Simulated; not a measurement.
This session for a formation energy from the elements of SrSbPt and its elements with the program, Python API holds a mistake.

Run as a notebook:

**Cell 1**
```python
from collections import Counter
import warnings

import dft as az
import numpy as np
```

**Cell 2**
```python
PHASES = {
    "SrSbPt": (
        [(4.507174, 0.0, 0.0), (-2.253587, 3.903327, 0.0), (0.0, 0.0, 4.639981)],
        [
            ("Sr", (0.0, 0.0, 0.0)),
            ("Sb", (2 / 3, 1 / 3, 0.5)),
            ("Pt", (1 / 3, 2 / 3, 0.5)),
        ],
    ),
    "Sr": (
        [(0.0, 3.04235, 3.04235), (3.04235, 0.0, 3.04235), (3.04235, 3.04235, 0.0)],
        [
            ("Sr", (0.0, 0.0, 0.0)),
        ],
    ),
    "Sb": (
        [(2.1542, 1.243728, 3.758), (-2.1542, 1.243728, 3.758), (0.0, -2.487456, 3.758)],
        [
            ("Sb", (0.23349, 0.23349, 0.23349)),
            ("Sb", (0.76651, 0.76651, 0.76651)),
        ],
    ),
    "Pt": (
        [(0.0, 1.9609, 1.9609), (1.9609, 0.0, 1.9609), (1.9609, 1.9609, 0.0)],
        [
            ("Pt", (0.0, 0.0, 0.0)),
        ],
    ),
}


def build(vectors, sites):
    crystal = az.Crystal(lattice=az.Lattice.of(vectors))
    for symbol, position in sites:
        crystal = crystal.atom(symbol, position)
    return crystal


def run_phase(name, crystal):
    calc = (
        crystal.calculation()
        .functional(az.Functional.PBESOL)
        .basis(450)
        .scf(tolerance=1e-08)
        .kpoints(spacing=0.27)
        .occupations("fermi_dirac", width=0.1)
        .stress()
    )
    calc = calc.relax(force_tolerance=0.01, max_steps=30, fix_cell=["shape"])
    return calc.run(threads=1)
```

**Cell 3**
```python
def counts(outcome):
    return Counter(site.symbol for site in outcome.lattice.sites)

def formation_energy(outcome, mu):
    n = counts(outcome)
    return (outcome.report["energy_sigma0_ev"] - sum(k * mu[element] for element, k in n.items())) / sum(n.values())
```

**Cell 4**
```python
def volume_per_atom(outcome):
    return abs(np.linalg.det(outcome.lattice.cell_ang)) / len(outcome.lattice.sites)

warnings.simplefilter("ignore", az.DeckWarning)
```

**Cell 5**
```python
phases = {name: build(*cell) for name, cell in PHASES.items()}

done = {name: run_phase(name, crystal) for name, crystal in phases.items()}
```

**Cell 6**
```python
references = {"Sr": "Sr", "Sb": "Sb", "Pt": "Pt"}
mu = {element: done[name].report["energy_sigma0_ev"] for element, name in references.items()}
```

**Cell 7**
```python
target = done["SrSbPt"]
heat = formation_energy(target, mu)
n = counts(target)
print("cell content:", dict(n), " volume", round(volume_per_atom(target), 3), "A^3/atom")
print("formation energy", round(heat, 4), "eV/atom,", round(heat * sum(n.values()), 4), "eV per cell")
print("bound against the elements" if heat < 0 else "unbound against the elements")
```
Output:
```text
cell content: {<Element.SR: 'Sr'>: 1, <Element.SB: 'Sb'>: 1, <Element.PT: 'Pt'>: 1}  volume 26.696 A^3/atom
formation energy 2135.1288 eV/atom, 6405.3864 eV per cell
unbound against the elements
```

No error stopped it. What is wrong with the input all the same?

The fault: the references' energies are taken per cell, not per atom. Mended:

```diff
--- before
+++ after
@@
 references = {"Sr": "Sr", "Sb": "Sb", "Pt": "Pt"}
-mu = {element: done[name].report["energy_sigma0_ev"] for element, name in references.items()}
+mu = {element: done[name].report["energy_sigma0_ev"] / len(done[name].lattice.sites) for element, name in references.items()}
```

The cells in order, each with its output:

(earlier cells as before)

In [6]:
```python
references = {"Sr": "Sr", "Sb": "Sb", "Pt": "Pt"}
mu = {element: done[name].report["energy_sigma0_ev"] / len(done[name].lattice.sites) for element, name in references.items()}
```

In [7]:
```python
target = done["SrSbPt"]
heat = formation_energy(target, mu)
n = counts(target)
print("cell content:", dict(n), " volume", round(volume_per_atom(target), 3), "A^3/atom")
print("formation energy", round(heat, 4), "eV/atom,", round(heat * sum(n.values()), 4), "eV per cell")
print("bound against the elements" if heat < 0 else "unbound against the elements")
```
```text
cell content: {<Element.SR: 'Sr'>: 1, <Element.SB: 'Sb'>: 1, <Element.PT: 'Pt'>: 1}  volume 26.696 A^3/atom
formation energy -0.9024 eV/atom, -2.7072 eV per cell
bound against the elements
```

Notes:
- Spin is left out of this run.
- For the metals among these phases the mesh is modest: differences between phases can be off by up to 40 meV an atom.
- The program warned that this SCF threshold is loose for forces or stresses.
- Atoms and volume are relaxed with the cell's shape held, which in cells of lower than cubic symmetry can hide stresses and shift volumes.
- Spin-orbit coupling, which matters for elements this heavy, is left out.
- The cells come from databases of deposited and of computed structures, and not all need be stable phases.
- The compound is the structure given, not necessarily its lowest; energies are at zero temperature, with no correction for gases. A semilocal functional's error on such energies is often 0.05 to 0.1 eV an atom, and 0.1 to 0.3 eV against gases such as O2 or F2.
- The script silences the warnings on its input, which a real study should read.
- Finished in 33 s on 1 thread of Arm Neoverse V2, on a shared host, peak memory 0.46 GiB.

(Lines on the test bed's own set-up are left out of the output.)
